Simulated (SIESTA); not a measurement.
The system is CrN.

```xyz
2
Lattice="1.5046 0.8687 2.2801 -1.5046 0.8687 2.2801 0.0000 -1.7373 2.2801" Properties=species:S:1:pos:R:3 pbc="T T T"
Cr    0.0000    0.0000    0.0000
N     0.0000    0.0000    3.4202
```

The cell is a database's computed one.

* Program: SIESTA 5.4.2
* Task: single point
* Functional: PBE
* Potentials or basis: PseudoDojo 0.4 standard (PBE files)
* Basis: DZP (energy shift 0.003 Ry; two zetas on semicore shells)
* Grid cutoff: 800 Ry
* Energy shift: 0.003 Ry
* k mesh: 11 × 11 × 11
* Occupations: fermi-dirac, width 0.05 eV
* Spin: collinear spin, ferromagnetic start
* Starting moments: [3.0, 0.0] μB

On this cell: pressure 1.1 GPa; largest force under 0.003 eV/Å; net moment 2.50 μB per cell; site moments Cr +2.57; N -0.07 μB; band gap on the k mesh none (metal or under the smearing width).

The same run follows on a disturbed copy (atoms moved at random, drawn with an rms of 0.05 Å):

```
Cr N
1.0
     1.50458    0.86867    2.28013
    -1.50458    0.86867    2.28013
     0.00000   -1.73733    2.28013
Cr N
1 1
Direct
  0.01134 0.00044 0.98749
  0.48706 0.52247 0.48510
```

Q: What changes?

A: The energy (extrapolated to zero smearing) moves by +1.1 meV/atom; pressure 1.8 GPa; largest force 0.091 eV/Å; net moment 2.50 μB per cell; site moments Cr +2.57; N -0.07 μB; band gap on the k mesh none (metal or under the smearing width).

Forces on the atoms (eV/Å):
```
Cr  -0.084  0.005 -0.031
N    0.085 -0.005  0.032
```

Stress tensor (GPa, compression positive):
```
-2.84 -0.12  0.21
-0.12 -3.78 -0.40
 0.21 -0.40 12.16
```

Caveats: the basis of atomic orbitals isn't converged, which shifts pressures, moduli and gaps; a cell with one magnetic atom can't hold antiferromagnetic order, which such compounds often take.

Of two timed runs behind this (PBE single point; inputs of 2 atoms), the shorter needed 3 min of wall time and the longer 3.8 min, on one thread of Intel Xeon 6975P-C (Granite Rapids). Launch command of the longer: `siesta < CrN.fdf > CrN.out 2>&1`. The hosts were shared with other jobs, which can slow a run.
